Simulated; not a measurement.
# RbAl2: a trial structure relaxed, part 2 of 3

Aim: relax a trial structure of RbAl2 and see where it ends.

DFT PBE, scalar-relativistic, plane waves, PAW. The steps go on from the part before.

## (3) Rough relaxation on the coarse mesh

input.yaml reads:

```yaml
crystal:
  lattice:
    - [2.77631767, 0.0, 0.0]
    - [-1.38815884, 2.40436163, 0.0]
    - [0.0, 0.0, 14.78245671]
  atoms:
    - { symbol: Rb, position: [0.33333333, 0.66666667, 0.0] }
    - { symbol: Al, position: [0.66666667, 0.33333333, 0.90799952] }
    - { symbol: Al, position: [0.66666667, 0.33333333, 0.09200048] }
basis:
  ecutwfc: 420
kpoints:
  mp_grid: { grid: [6, 6, 2] }
hamiltonian:
  xc: pbe
scf:
  occupations: { method: gaussian, width: 0.1 }
  lower_state_search: "off"
output:
  forces: true
  stress: true
  eigenvalues: true
relax:
  adjacent_minimum: "off"
  f_tol: 0.04
  max_steps: 70
  cell: { stress_tol: 0.4 }
```

On the command line:

```bash
dft run input.yaml --threads 1 --pin off --max-ram 2560MiB --backend cpu --events-out ev --progress --plain --runs-dir out
```

Log:

```text
Warning: RAYON_NUM_THREADS=1 ignored (pool sized by the plan → 1); use --threads N
Engine: dft, x86_64-unknown-linux-gnu
Pseudopotentials: kind: paw
Pseudopotential: Rb, paw, valence charge 9, recommended cutoff 420 eV (normal), Rb.paw
Pseudopotential: Al, paw, valence charge 3, recommended cutoff 420 eV (normal), Al.paw
Functional definition: PBE
  parameter kappa = 0.804
  parameter beta = 0.06672455060314922
  exchange = pbe_x(kappa = kappa, mu = beta*pi^2/3)
  correlation = pbe_c(beta = beta)
Crystal: 3 atoms, lattice volume = 98.677 Å³
Basis set: ecut = 420 eV, 1933 PW (Γ), exchange–correlation on 40×40×200 points (8 copies of the dense FFT grid, shifted against one another)
Bands: 12, of which v1, the nominal top of the filled ones, is band 8 counted from 1 (7 counted from 0)
Symmetry: 12 space group operations
Space group: P-6m2 (ITA 187), of the structure as read, at distance tolerance 4.6e-5 Å
k-points: 14 of 72 (time reversal used)
Non-local potential: Rb, projectors of the file, l = 0: 3, l = 1: 2, l = 2: 2
Non-local potential: Al, projectors of the file, l = 0: 2, l = 1: 2, l = 2: 1
PAW form: soft (Blöchl's): semilocal exchange-correlation on the pseudo side does not see the compensation charge
PAW one-centre angular grid: Rb, 110 points (default); XC on 64 Gauss nodes
PAW one-centre angular grid: Al, 110 points (default); XC on 64 Gauss nodes
Initial density: superposition of atomic densities (neutral atoms: chi_scale 0, normalization atom), corrected by the library's trained network
Initial wavefunctions: pseudopotential atomic-orbital guess
Functional: x = pbe(κ = 0.804, μ = 0.2195149727645171), c = pbe(β = 0.06672455060314922)
SCF iter   1: F=—  HF=-4322.554510 eV  |F-HF|=—  |Δ(HF+E_count)|=         —  Δρ=3.54e-2  dr2=5.10e0  ethr=1.77e-3  ⟨swp⟩=11.7  Hψ=1875  notcnv=0
preconditioner: auto → LDOS  [insulator: Δε(μ)=0.168 eV  Ē_g=11.794 eV  σ=0.100 eV  W_gap=0.77  n_scr=8 (ndim 8)  ℏωp=13.0 eV  f_vac=0.536  D(μ)=1.86/eV (n_scr^D=8)  ε∞_Penn≈2.2  β→1.0]
SCF iter   2: F=—  HF=-4321.717653 eV  |F-HF|=—  |Δ(HF+E_count)|=   8.37e-1  Δρ=3.22e-2  dr2=2.08e0  ethr=1.77e-3  ⟨swp⟩=4.5  Hψ=654  notcnv=0  defer=4
SCF iter   3: F=—  HF=-4321.364678 eV  |F-HF|=—  |Δ(HF+E_count)|=   3.53e-1  Δρ=9.19e-3  dr2=3.50e-1  ethr=1.77e-3  ⟨swp⟩=3.5  Hψ=576  notcnv=0  defer=6
SCF iter   4: F=—  HF=-4321.340257 eV  |F-HF|=—  |Δ(HF+E_count)|=   2.44e-2  Δρ=3.89e-3  dr2=6.71e-3  ethr=1.77e-3  ⟨swp⟩=2.1  Hψ=290  notcnv=0  defer=5
SCF iter   5: F=—  HF=-4321.345589 eV  |F-HF|=—  |Δ(HF+E_count)|=   5.33e-3  Δρ=1.68e-3  dr2=1.57e-3  ethr=4.47e-5  ⟨swp⟩=2.9  Hψ=383  notcnv=0  defer=4
SCF iter   6: F=—  HF=-4321.347298 eV  |F-HF|=—  |Δ(HF+E_count)|=   1.71e-3  Δρ=5.07e-4  dr2=1.38e-4  ethr=1.05e-5  ⟨swp⟩=2.6  Hψ=278  notcnv=0  defer=4
SCF iter   7: F=—  HF=-4321.347556 eV  |F-HF|=—  |Δ(HF+E_count)|=   2.58e-4  Δρ=1.36e-4  dr2=6.00e-5  ethr=9.21e-7  ⟨swp⟩=2.6  Hψ=318  notcnv=0  defer=4
SCF iter   8: F=—  HF=-4321.347668 eV  |F-HF|=—  |Δ(HF+E_count)|=   1.12e-4  Δρ=4.19e-5  dr2=6.44e-6  ethr=4.00e-7  ⟨swp⟩=1.1  Hψ=168  notcnv=0  defer=4
SCF iter   9: F=—  HF=-4321.347669 eV  |F-HF|=—  |Δ(HF+E_count)|=   1.62e-6  Δρ=1.33e-5  dr2=3.95e-7  ethr=4.30e-8  ⟨swp⟩=2.6  Hψ=272  notcnv=0  defer=4
SCF iter  10: F=-4321.347669 eV  HF=-4321.347669 eV  |F-HF|=4.13e-9  |Δ(HF+E_count)|=   8.44e-8  Δρ=4.13e-6  dr2=3.52e-8  ethr=6.67e-10  ⟨swp⟩=12.0  Hψ=1214  notcnv=0
SCF 1 converged in 10 iterations: F = -4321.347669 eV  dr2 = 3.52e-8
relax step   1: F+E_penalty+E_count = -4321.34766949 eV  Δ(F+E_penalty+E_count) = +0.000e0 eV  max|allowed force component| = 1.393e1 eV/Å  Δτ_max = 0.0000 Å  P = +53.457 GPa  Ω = 98.677 Å³  (10 SCF iters, dr2 threshold 1.00e-7 eV, accepted)
Crystal: 3 atoms, lattice volume = 106.640 Å³
Basis set: ecut = 420 eV, 2103 PW (Γ), exchange–correlation on 40×40×200 points (8 copies of the dense FFT grid, shifted against one another)
Initial density: handed on by an earlier stage of this run
Initial wavefunctions: those handed on with the density
SCF iter   1: F=—  HF=-4328.738830 eV  |F-HF|=—  |Δ(HF+E_count)|=         —  Δρ=2.55e-2  dr2=5.25e0  ethr=3.10e-3  ⟨swp⟩=9.1  Hψ=1378  notcnv=0
preconditioner: auto → LDOS  [insulator: Δε(μ)=0.355 eV  Ē_g=10.706 eV  σ=0.100 eV  W_gap=0.84  n_scr=8 (ndim 8)  ℏωp=13.0 eV  f_vac=0.504  D(μ)=2.43/eV (n_scr^D=8)  ε∞_Penn≈2.5  β→1.0]
SCF iter   2: F=—  HF=-4328.186204 eV  |F-HF|=—  |Δ(HF+E_count)|=   5.53e-1  Δρ=2.65e-2  dr2=2.14e0  ethr=3.10e-3  ⟨swp⟩=4.3  Hψ=561  notcnv=0  defer=6
SCF iter   3: F=—  HF=-4327.991342 eV  |F-HF|=—  |Δ(HF+E_count)|=   1.95e-1  Δρ=8.56e-3  dr2=3.54e-1  ethr=3.10e-3  ⟨swp⟩=3.5  Hψ=434  notcnv=0  defer=6
SCF iter   4: F=—  HF=-4327.942865 eV  |F-HF|=—  |Δ(HF+E_count)|=   4.85e-2  Δρ=3.76e-3  dr2=3.12e-2  ethr=2.36e-3  ⟨swp⟩=2.1  Hψ=282  notcnv=0  defer=6
SCF iter   5: F=—  HF=-4327.941664 eV  |F-HF|=—  |Δ(HF+E_count)|=   1.20e-3  Δρ=2.03e-3  dr2=9.33e-3  ethr=2.08e-4  ⟨swp⟩=2.6  Hψ=307  notcnv=0  defer=6
SCF iter   6: F=—  HF=-4327.941928 eV  |F-HF|=—  |Δ(HF+E_count)|=   2.65e-4  Δρ=8.37e-4  dr2=1.23e-3  ethr=6.22e-5  ⟨swp⟩=1.4  Hψ=175  notcnv=0  defer=6
SCF iter   7: F=—  HF=-4327.942074 eV  |F-HF|=—  |Δ(HF+E_count)|=   1.46e-4  Δρ=4.86e-4  dr2=7.11e-4  ethr=8.21e-6  ⟨swp⟩=2.4  Hψ=263  notcnv=0  defer=6
SCF iter   8: F=—  HF=-4327.942105 eV  |F-HF|=—  |Δ(HF+E_count)|=   3.15e-5  Δρ=1.52e-4  dr2=2.01e-5  ethr=4.74e-6  ⟨swp⟩=1.1  Hψ=170  notcnv=0  defer=6
SCF iter   9: F=—  HF=-4327.942155 eV  |F-HF|=—  |Δ(HF+E_count)|=   4.96e-5  Δρ=4.34e-5  dr2=1.63e-6  ethr=1.34e-7  ⟨swp⟩=3.3  Hψ=351  notcnv=0  defer=6
iter 10 did not close the SCF: its close was put off until two iterations running show no level that it waits for move by more than its bar (scf_convergence_deferred on its scf_iter line)
SCF iter  10: F=-4327.942161 eV  HF=-4327.942160 eV  |F-HF|=7.22e-7  |Δ(HF+E_count)|=   5.42e-6  Δρ=1.24e-5  dr2=2.09e-7  ethr=2.00e-9  ⟨swp⟩=12.4  Hψ=1226  notcnv=0
iter 11 did not close the SCF: its close was put off until two iterations running show no level that it waits for move by more than its bar (scf_convergence_deferred on its scf_iter line)
SCF iter  11: F=-4327.942161 eV  HF=-4327.942161 eV  |F-HF|=9.84e-8  |Δ(HF+E_count)|=   7.62e-7  Δρ=4.10e-6  dr2=1.62e-8  ethr=1.39e-9  ⟨swp⟩=5.7  Hψ=812  notcnv=0
SCF iter  12: F=-4327.942161 eV  HF=-4327.942161 eV  |F-HF|=1.75e-9  |Δ(HF+E_count)|=   1.07e-7  Δρ=7.80e-7  dr2=5.24e-10  ethr=1.08e-10  ⟨swp⟩=4.0  Hψ=613  notcnv=0
SCF 2 converged in 12 iterations: F = -4327.942161 eV  dr2 = 5.24e-10
relax step   2: F+E_penalty+E_count = -4327.94216137 eV  Δ(F+E_penalty+E_count) = -6.594e0 eV  max|allowed force component| = 9.876e0 eV/Å  Δτ_max = 0.1948 Å  P = +32.964 GPa  Ω = 106.640 Å³  energy of the carried Pulay correction = -1.296e-3 eV  (12 SCF iters, dr2 threshold 3.00e-7 eV, accepted)
Crystal: 3 atoms, lattice volume = 112.102 Å³
Basis set: ecut = 420 eV, 2213 PW (Γ), exchange–correlation on 40×40×200 points (8 copies of the dense FFT grid, shifted against one another)
SCF iter   1: F=—  HF=-4332.728916 eV  |F-HF|=—  |Δ(HF+E_count)|=         —  Δρ=1.45e-2  dr2=2.17e0  ethr=3.10e-3  ⟨swp⟩=7.9  Hψ=1284  notcnv=0
preconditioner: auto → LDOS  [metal: Δε(μ)=0.076 eV  Ē_g=10.414 eV  σ=0.100 eV  W_gap=0.41  n_scr=8 (ndim 8)  ℏωp=12.6 eV  f_vac=0.484  D(μ)=5.84/eV (n_scr^D=68)  β→1.0]
SCF iter   2: F=—  HF=-4332.467854 eV  |F-HF|=—  |Δ(HF+E_count)|=   2.61e-1  Δρ=1.21e-2  dr2=2.17e-1  ethr=3.10e-3  ⟨swp⟩=3.1  Hψ=437  notcnv=0  defer=6
SCF iter   3: F=—  HF=-4332.483312 eV  |F-HF|=—  |Δ(HF+E_count)|=   1.55e-2  Δρ=4.91e-3  dr2=2.90e-1  ethr=1.45e-3  ⟨swp⟩=3.0  Hψ=318  notcnv=0  defer=6
SCF iter   4: F=—  HF=-4332.450949 eV  |F-HF|=—  |Δ(HF+E_count)|=   3.24e-2  Δρ=2.82e-3  dr2=3.20e-2  ethr=1.45e-3  ⟨swp⟩=2.0  Hψ=239  notcnv=0  defer=6
SCF iter   5: F=—  HF=-4332.445997 eV  |F-HF|=—  |Δ(HF+E_count)|=   4.95e-3  Δρ=1.45e-3  dr2=2.33e-3  ethr=2.14e-4  ⟨swp⟩=2.7  Hψ=306  notcnv=0  defer=6
SCF iter   6: F=—  HF=-4332.446772 eV  |F-HF|=—  |Δ(HF+E_count)|=   7.75e-4  Δρ=4.93e-4  dr2=3.51e-4  ethr=1.55e-5  ⟨swp⟩=2.3  Hψ=288  notcnv=0  defer=6
SCF iter   7: F=—  HF=-4332.446948 eV  |F-HF|=—  |Δ(HF+E_count)|=   1.76e-4  Δρ=9.63e-5  dr2=2.85e-5  ethr=2.34e-6  ⟨swp⟩=2.6  Hψ=263  notcnv=0  defer=6
SCF iter   8: F=—  HF=-4332.446920 eV  |F-HF|=—  |Δ(HF+E_count)|=   2.77e-5  Δρ=2.30e-5  dr2=1.18e-6  ethr=1.90e-7  ⟨swp⟩=2.7  Hψ=301  notcnv=0  defer=4
iter 9 did not close the SCF: its close was put off until two iterations running show no level that it waits for move by more than its bar (scf_convergence_deferred on its scf_iter line)
SCF iter   9: F=-4332.446920 eV  HF=-4332.446920 eV  |F-HF|=7.96e-8  |Δ(HF+E_count)|=   1.36e-7  Δρ=7.16e-6  dr2=9.79e-8  ethr=2.00e-9  ⟨swp⟩=11.7  Hψ=1196  notcnv=0
iter 10 did not close the SCF: its close was put off until two iterations running show no level that it waits for move by more than its bar (scf_convergence_deferred on its scf_iter line)
SCF iter  10: F=-4332.446920 eV  HF=-4332.446920 eV  |F-HF|=1.34e-8  |Δ(HF+E_count)|=   8.80e-8  Δρ=1.81e-6  dr2=2.94e-9  ethr=6.52e-10  ⟨swp⟩=3.9  Hψ=711  notcnv=0
SCF iter  11: F=-4332.446920 eV  HF=-4332.446920 eV  |F-HF|=1.85e-10  |Δ(HF+E_count)|=   1.46e-8  Δρ=3.11e-7  dr2=7.55e-11  ethr=1.96e-11  ⟨swp⟩=2.9  Hψ=583  notcnv=0
SCF 3 converged in 11 iterations: F = -4332.446920 eV  dr2 = 7.55e-11
relax step   3: F+E_penalty+E_count = -4332.44692039 eV  Δ(F+E_penalty+E_count) = -4.505e0 eV  max|allowed force component| = 6.800e0 eV/Å  Δτ_max = 0.1950 Å  P = +21.940 GPa  Ω = 112.102 Å³  energy of the carried Pulay correction = -2.128e-3 eV  (11 SCF iters, dr2 threshold 3.00e-7 eV, accepted)
[... from here on, the SCF cycles and remarks between the steps are left out ...]
relax step   4: F+E_penalty+E_count = -4335.59345073 eV  Δ(F+E_penalty+E_count) = -3.147e0 eV  max|allowed force component| = 4.227e0 eV/Å  Δτ_max = 0.1950 Å  P = +14.845 GPa  Ω = 117.745 Å³  energy of the carried Pulay correction = -2.944e-3 eV  (12 SCF iters, dr2 threshold 3.00e-7 eV, accepted)
relax step   5: F+E_penalty+E_count = -4337.65358503 eV  Δ(F+E_penalty+E_count) = -2.060e0 eV  max|allowed force component| = 2.210e0 eV/Å  Δτ_max = 0.1959 Å  P = +9.057 GPa  Ω = 125.503 Å³  energy of the carried Pulay correction = -4.000e-3 eV  (11 SCF iters, dr2 threshold 3.00e-7 eV, accepted)
relax step   6: F+E_penalty+E_count = -4338.75761772 eV  Δ(F+E_penalty+E_count) = -1.104e0 eV  max|allowed force component| = 9.297e-1 eV/Å  Δτ_max = 0.1801 Å  P = +3.751 GPa  Ω = 136.230 Å³  energy of the carried Pulay correction = -5.348e-3 eV  (10 SCF iters, dr2 threshold 3.00e-7 eV, accepted)
relax step   7: F+E_penalty+E_count = -4339.10454233 eV  Δ(F+E_penalty+E_count) = -3.469e-1 eV  max|allowed force component| = 1.128e-1 eV/Å  Δτ_max = 0.2000 Å  P = +1.146 GPa  Ω = 143.293 Å³  energy of the carried Pulay correction = -6.171e-3 eV  (10 SCF iters, dr2 threshold 3.00e-7 eV, accepted)
relax step   8: F+E_penalty+E_count = -4339.13933481 eV  Δ(F+E_penalty+E_count) = -3.479e-2 eV  max|allowed force component| = 9.649e-2 eV/Å  Δτ_max = 0.2000 Å  P = +0.276 GPa  Ω = 142.700 Å³  energy of the carried Pulay correction = -6.104e-3 eV  (7 SCF iters, dr2 threshold 3.00e-7 eV, accepted)
relax step   9: F+E_penalty+E_count = -4339.16633891 eV  Δ(F+E_penalty+E_count) = -2.700e-2 eV  max|allowed force component| = 6.533e-2 eV/Å  Δτ_max = 0.0145 Å  P = +0.178 GPa  Ω = 144.121 Å³  energy of the carried Pulay correction = -6.265e-3 eV  (7 SCF iters, dr2 threshold 3.00e-7 eV, accepted)
relax step  10: F+E_penalty+E_count = -4339.20120536 eV  Δ(F+E_penalty+E_count) = -3.487e-2 eV  max|allowed force component| = 9.842e-3 eV/Å  Δτ_max = 0.0410 Å  P = +0.195 GPa  Ω = 146.052 Å³  energy of the carried Pulay correction = -6.480e-3 eV  (6 SCF iters, dr2 threshold 3.00e-7 eV, accepted)
relax step  11: F+E_penalty+E_count = -4339.21193879 eV  Δ(F+E_penalty+E_count) = -1.073e-2 eV  max|allowed force component| = 5.358e-2 eV/Å  Δτ_max = 0.0618 Å  P = +0.055 GPa  Ω = 147.873 Å³  energy of the carried Pulay correction = -6.681e-3 eV  (7 SCF iters, accepted)
relax step  12: F+E_penalty+E_count = -4339.21411856 eV  Δ(F+E_penalty+E_count) = -2.180e-3 eV  max|allowed force component| = 1.392e-2 eV/Å  Δτ_max = 0.0244 Å  P = +0.009 GPa  Ω = 146.861 Å³  energy of the carried Pulay correction = -6.570e-3 eV  (6 SCF iters, dr2 threshold 1.79e-7 eV, accepted)
relax step  13: F+E_penalty+E_count = -4339.21508928 eV  Δ(F+E_penalty+E_count) = -9.707e-4 eV  max|allowed force component| = 1.549e-3 eV/Å  Δτ_max = 0.0412 Å  P = -0.049 GPa  Ω = 145.696 Å³  energy of the carried Pulay correction = -6.441e-3 eV  (7 SCF iters, accepted)
relax step  14: F+E_penalty+E_count = -4339.21666971 eV  Δ(F+E_penalty+E_count) = -1.580e-3 eV  max|allowed force component| = 1.183e-2 eV/Å  Δτ_max = 0.0807 Å  P = -0.093 GPa  Ω = 142.526 Å³  energy of the carried Pulay correction = -6.084e-3 eV  (7 SCF iters, accepted)
Basis set: ecut = 420 eV, 2835 PW (Γ), exchange–correlation on 48×48×216 points (8 copies of the dense FFT grid, shifted against one another)
Initial wavefunctions: pseudopotential atomic-orbital guess (no wavefunctions were taken with the density)
iter 1 solved again at ethr=6.63e-6 eV; its pass at ethr=3.10e-3 eV (dr2=9.94e-4 eV) is discarded
SCF iter   1: F=—  HF=-4339.244065 eV  |F-HF|=—  |Δ(HF+E_count)|=         —  Δρ=2.86e-4  dr2=1.03e-4  ethr=6.63e-6  ⟨swp⟩=3.3  Hψ=1880  notcnv=0
preconditioner: auto → LDOS  [insulator: Δε(μ)=0.167 eV  Ē_g=4.638 eV  σ=0.100 eV  W_gap=0.76  n_scr=8 (ndim 8)  ℏωp=8.2 eV  f_vac=0.297  D(μ)=3.59/eV (n_scr^D=10)  ε∞_Penn≈4.1  β→1.0]
SCF iter   2: F=—  HF=-4339.244260 eV  |F-HF|=—  |Δ(HF+E_count)|=   1.95e-4  Δρ=3.49e-5  dr2=1.94e-6  ethr=6.89e-7  ⟨swp⟩=2.0  Hψ=233  notcnv=0
SCF iter   3: F=—  HF=-4339.244297 eV  |F-HF|=—  |Δ(HF+E_count)|=   3.73e-5  Δρ=9.98e-6  dr2=7.09e-7  ethr=1.29e-8  ⟨swp⟩=2.1  Hψ=256  notcnv=0
SCF iter   4: F=—  HF=-4339.244297 eV  |F-HF|=—  |Δ(HF+E_count)|=   7.75e-9  Δρ=3.20e-6  dr2=4.09e-8  ethr=4.73e-9  ⟨swp⟩=1.6  Hψ=189  notcnv=0
SCF iter   5: F=—  HF=-4339.244297 eV  |F-HF|=—  |Δ(HF+E_count)|=   3.82e-9  Δρ=9.17e-7  dr2=2.30e-9  ethr=2.72e-10  ⟨swp⟩=2.1  Hψ=222  notcnv=0
SCF iter   6: F=-4339.244297 eV  HF=-4339.244297 eV  |F-HF|=1.37e-10  |Δ(HF+E_count)|=  6.98e-10  Δρ=1.78e-7  dr2=2.27e-10  ethr=1.28e-11  ⟨swp⟩=7.1  Hψ=841  notcnv=0
SCF 15 converged in 6 iterations: F = -4339.244297 eV  dr2 = 2.27e-10
relax step  15: F+E_penalty+E_count = -4339.24429714 eV  Δ(F+E_penalty+E_count) = -2.763e-2 eV  max|allowed force component| = 1.350e-2 eV/Å  Δτ_max = 0.0000 Å  P = +0.039 GPa  Ω = 142.526 Å³  stress off target by 1.07e-1 GPa  SCF on the basis re-selected at this cell (its energy is not comparable with the rows above)  (6 SCF iters)
basis re-selected at this cell: Δ(F+E_penalty+E_count) = -2.763e-2 eV, ΔP = +0.132 GPa vs the last step (what re-selecting the basis moved, of the pressure what is left beyond the Pulay correction that the steps carried, after the strain that the cell walked since its last selection, with what the two solves' SCF thresholds leave and, on support functions, any second-order correction that the steps lacked; it is no measure of the basis error at this ecutwfc). The dense FFT grid was sized anew with the basis: this SCF ran on 24×24×108 points, the steps before it on 20×20×100, so part of this shift can come from that change (see relax.cell in the input reference). This SCF's stress stands 1.07e-1 GPa from its target on what of the cell is left free (relax.cell.stress_tol is 4.00e-1 GPa) and its largest allowed force component is 1.35e-2 eV/Å (relax.f_tol is 4.00e-2 eV/Å): within both
SCF converged after 6 iterations
Free energy (F): -4339.244297 eV
Harris-Foulkes:  -4339.244297 eV  (|F-HF|=1.37e-10)
Internal energy: -4339.226280 eV  (E = F + TS)
E sigma→0 (E₀):  -4339.235289 eV
Entropy (-TS):   -0.018017 eV (-6.006 meV/atom)
Fermi energy:    1.661893 eV
--- Per-component energies (eV) ---
  E_band       = -131.060605
  E_kinetic    = 230.657022
  E_local      = -2185.628621  (includes V_loc(G=0)·N_el)
  E_nonlocal   = 195.610463
  E_hartree    = 930.454817
  E_xc         = -205.518108
  E_vxc        = -188.792075  (∫ρ·V_xc dr)
  E_paw        = -3552.126786  (= ΣΔE_a)
  E_vpaw       = -43.816322  (= ΣTr[D̂ρ^β])
  E_aug_tail   = -0.000005  (compensation charges beyond the density's cutoff)
  E_ewald      = 247.324937
  E_smearing   = -0.018017  (= −TS)
  E_closure    = -0.000000  (closes the sum)
  Σ components = -4339.244297   (vs F -4339.244297, Δ=0.00e0)
--- Forces (eV/Å), atoms counted from 1 ---
  atom   1  Rb     0.00000000    -0.00000000    -0.00000000
  atom   2  Al     0.00000000     0.00000000     0.01349571
  atom   3  Al     0.00000000     0.00000000    -0.01349571
  max |Σ_I F_I| component: 4.63e-17 eV/Å
--- Stress (GPa, compression-positive) ---
        0.106693      -0.000000      -0.000000
       -0.000000       0.106693      -0.000000
       -0.000000      -0.000000      -0.096356
  P = ⅓ Tr σ = 0.0390 GPa (0.390 kbar)
--- Band table (eV; the first three rows and the last of 14) ---
  k-point 0: bands = ["-27.8182", "-11.8142", "-10.6769", "-10.6769", "-4.8457", "-4.5366", "-0.1744", "1.0643", "2.4870", "5.0969", "6.0801", "6.5581"]
  k-point 1: bands = ["-27.8182", "-11.8142", "-10.6769", "-10.6769", "-4.8456", "-4.5368", "-0.1700", "1.0482", "2.5089", "5.1121", "5.9833", "6.5581"]
  k-point 2: bands = ["-27.7151", "-11.6744", "-11.3935", "-10.8241", "-4.3249", "-4.0714", "0.4864", "1.3658", "3.3353", "5.2688", "5.6664", "5.7998"]
  k-point 13: bands = ["-27.3274", "-12.4775", "-12.4589", "-11.1419", "0.0559", "0.3553", "1.2869", "1.4531", "1.5889", "1.7559", "3.5715", "4.2429"]
--- Relaxed structure (14 steps of the walk, 14 accepted, 1 SCFs on fresh bases) ---
  F+E_penalty+E_count = -4339.24429714 eV   max|allowed force component| = 1.350e-2 eV/Å   (the final SCF, on the basis selected at the relaxed cell)
  cell:  # Å, volume = 142.5256 Å³
    - [3.286258190195269, 3.416975762494979e-9, 0.0]
    - [-1.6431290980568223, 2.8459830743952885, 0.0]
    - [0.0, 0.0, 15.23908391289902]
  atoms:
    - { symbol: Rb, position: [0.3333333333333334, 0.6666666666666669, 0.0] }
    - { symbol: Al, position: [0.6666666666666667, 0.3333333333333335, 0.7981083882854573] }
    - { symbol: Al, position: [0.6666666666666667, 0.3333333333333335, 0.20189161171454315] }
```

Run time: 24 s. Hardware: 1 thread of Intel Xeon 6975P-C (Granite Rapids), shared host; peak memory 0.44 GiB.

The steps of the relaxation:

```
step  energy from step 1 (eV/cell)  largest force component (eV/Å)  pressure (GPa)  volume (Å³)
   1                        0.0000                         13.9344           53.46        98.68
   2                       -6.5945                          9.8759           32.96       106.64
   3                      -11.0993                          6.8001           21.94       112.10
   4                      -14.2458                          4.2272           14.85       117.74
   5                      -16.3059                          2.2102            9.06       125.50
   6                      -17.4099                          0.9297            3.75       136.23
   7                      -17.7569                          0.1128            1.15       143.29
   8                      -17.7917                          0.0965            0.28       142.70
   9                      -17.8187                          0.0653            0.18       144.12
  10                      -17.8535                          0.0098            0.20       146.05
  11                      -17.8643                          0.0536            0.05       147.87
  12                      -17.8665                          0.0139            0.01       146.86
  13                      -17.8674                          0.0015           -0.05       145.70
  14                      -17.8690                          0.0118           -0.09       142.53
  15                      -17.8966                          0.0135            0.04       142.53
```

Step 1 is the start. Step 15 repeats the geometry before it on a plane-wave basis chosen anew for that cell, so its energy need not be comparable with the rows above.

|  | before | after | change |
| --- | --- | --- | --- |
| a (Å) | 2.776 | 3.286 | +18.4 % |
| b (Å) | 2.776 | 3.286 | +18.4 % |
| c (Å) | 14.782 | 15.239 | +3.1 % |
| volume (Å³/atom) | 32.89 | 47.51 | +44.4 % |
| shortest distance (Å) | 2.102 | 3.286 | +56.3 % |
| space group (0.01 Å) | P-6m2 | P-6m2 | same |

Forces and stress were held to the start's 12 operations: a distortion of lower symmetry was not tested.

(Part 2 of 3 ends here.)
